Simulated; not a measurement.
Relaxation of a periodic cell of 33 atoms, Y8CuF24 (host YF3, host structure Pnma, interstitial Cu), cell charge +1, to a largest force component of 0.08 eV/Å in at most 25 steps.

Computed with DFT PBE, scalar-relativistic, plane waves, PAW. Settings: accuracy low, PAW set soft_1, cutoff 420 eV, k mesh 2x1x1, fermi-dirac smearing 0.02 eV, no spin polarisation.

```xyz
33
Lattice="6.3882 0.0000 0.0000 0.0000 6.8562 0.0000 0.0000 0.0000 8.7108" Properties=species:S:1:pos:R:3
Y 4.030 5.142 4.080
Y 5.552 1.714 1.902
Y 0.836 5.142 2.453
Y 2.358 1.714 0.276
F 1.058 2.997 1.661
F 2.137 3.860 3.839
F 4.252 0.432 0.517
F 5.331 6.425 2.694
F 3.334 1.714 2.552
F 6.249 5.142 0.374
F 0.139 1.714 3.981
F 3.055 5.142 1.803
F 1.058 0.432 1.661
F 2.137 6.425 3.839
F 4.252 2.997 0.517
F 5.331 3.860 2.694
Y 4.030 5.142 8.435
Y 5.552 1.714 6.257
Y 0.836 5.142 6.809
Y 2.358 1.714 4.631
F 1.058 2.997 6.016
F 2.137 3.860 8.194
F 4.252 0.432 4.872
F 5.331 6.425 7.050
F 3.334 1.714 6.908
F 6.249 5.142 4.730
F 0.139 1.714 8.336
F 3.055 5.142 6.159
F 1.058 0.432 6.016
F 2.137 6.425 8.194
F 4.252 2.997 4.872
F 5.331 3.860 7.050
Cu 3.771 0.082 7.530
```

Task: Where does it end, and by what steps?

Result: The run converged. Limits of this set-up: coarse k mesh, a small cell, in which the defect meets its images, low accuracy level, charged cell in a uniform background, uncorrected. After 8 steps the energy has fallen by 4.470 eV; Cu33 moved furthest, 1.12 Å. The start is strongly strained (largest force component 9 eV/Å), so its close contacts needn't be bonds. Parted: F7–Cu33 (1.80 → 2.93 Å). Joined: F23–Cu33 (2.72 → 2.12 Å), F29–Cu33 (3.13 → 2.26 Å).

| step | energy less start (eV) | largest force component (eV/Å) | accepted |
| --- | --- | --- | --- |
| 0 | 0.0000 | 8.788 | yes |
| 1 | -2.7795 | 3.085 | yes |
| 2 | -3.6883 | 1.774 | yes |
| 3 | -4.0293 | 1.146 | yes |
| 4 | -4.2517 | 0.510 | yes |
| 5 | -4.3792 | 0.257 | yes |
| 6 | -4.4510 | 0.105 | yes |
| 7 | -4.4647 | 0.110 | yes |
| 8 | -4.4699 | 0.026 | yes |

```xyz
33
Lattice="6.3882 0.0000 0.0000 0.0000 6.8562 0.0000 0.0000 0.0000 8.7108" Properties=species:S:1:pos:R:3
Y 4.062 5.105 4.018
Y 5.584 1.700 1.892
Y 0.839 5.165 2.527
Y 2.361 1.757 0.396
F 1.074 3.018 1.702
F 2.130 3.871 3.824
F 4.239 0.407 0.566
F 5.338 6.426 2.704
F 3.354 1.738 2.548
F 6.271 5.122 0.430
F 0.156 1.742 3.986
F 3.069 5.125 1.873
F 1.086 0.438 1.713
F 2.186 6.456 3.854
F 4.292 2.986 0.588
F 5.348 3.849 2.709
Y 4.083 5.081 8.619
Y 5.642 1.781 6.236
Y 0.780 5.084 6.892
Y 2.343 1.783 4.521
F 1.102 3.007 6.024
F 2.164 3.866 8.243
F 4.350 0.468 4.833
F 5.349 6.446 7.121
F 3.417 1.875 7.017
F 6.243 5.134 4.775
F 0.179 1.730 8.352
F 2.986 4.963 6.087
F 1.077 0.420 6.010
F 2.077 6.398 8.295
F 4.267 2.999 4.879
F 5.311 3.861 7.105
Cu 3.222 -0.020 6.562
```

Time of the run: 52 s on 2 threads of Arm Neoverse V2, with other jobs on the host, peak memory 0.94 GiB.
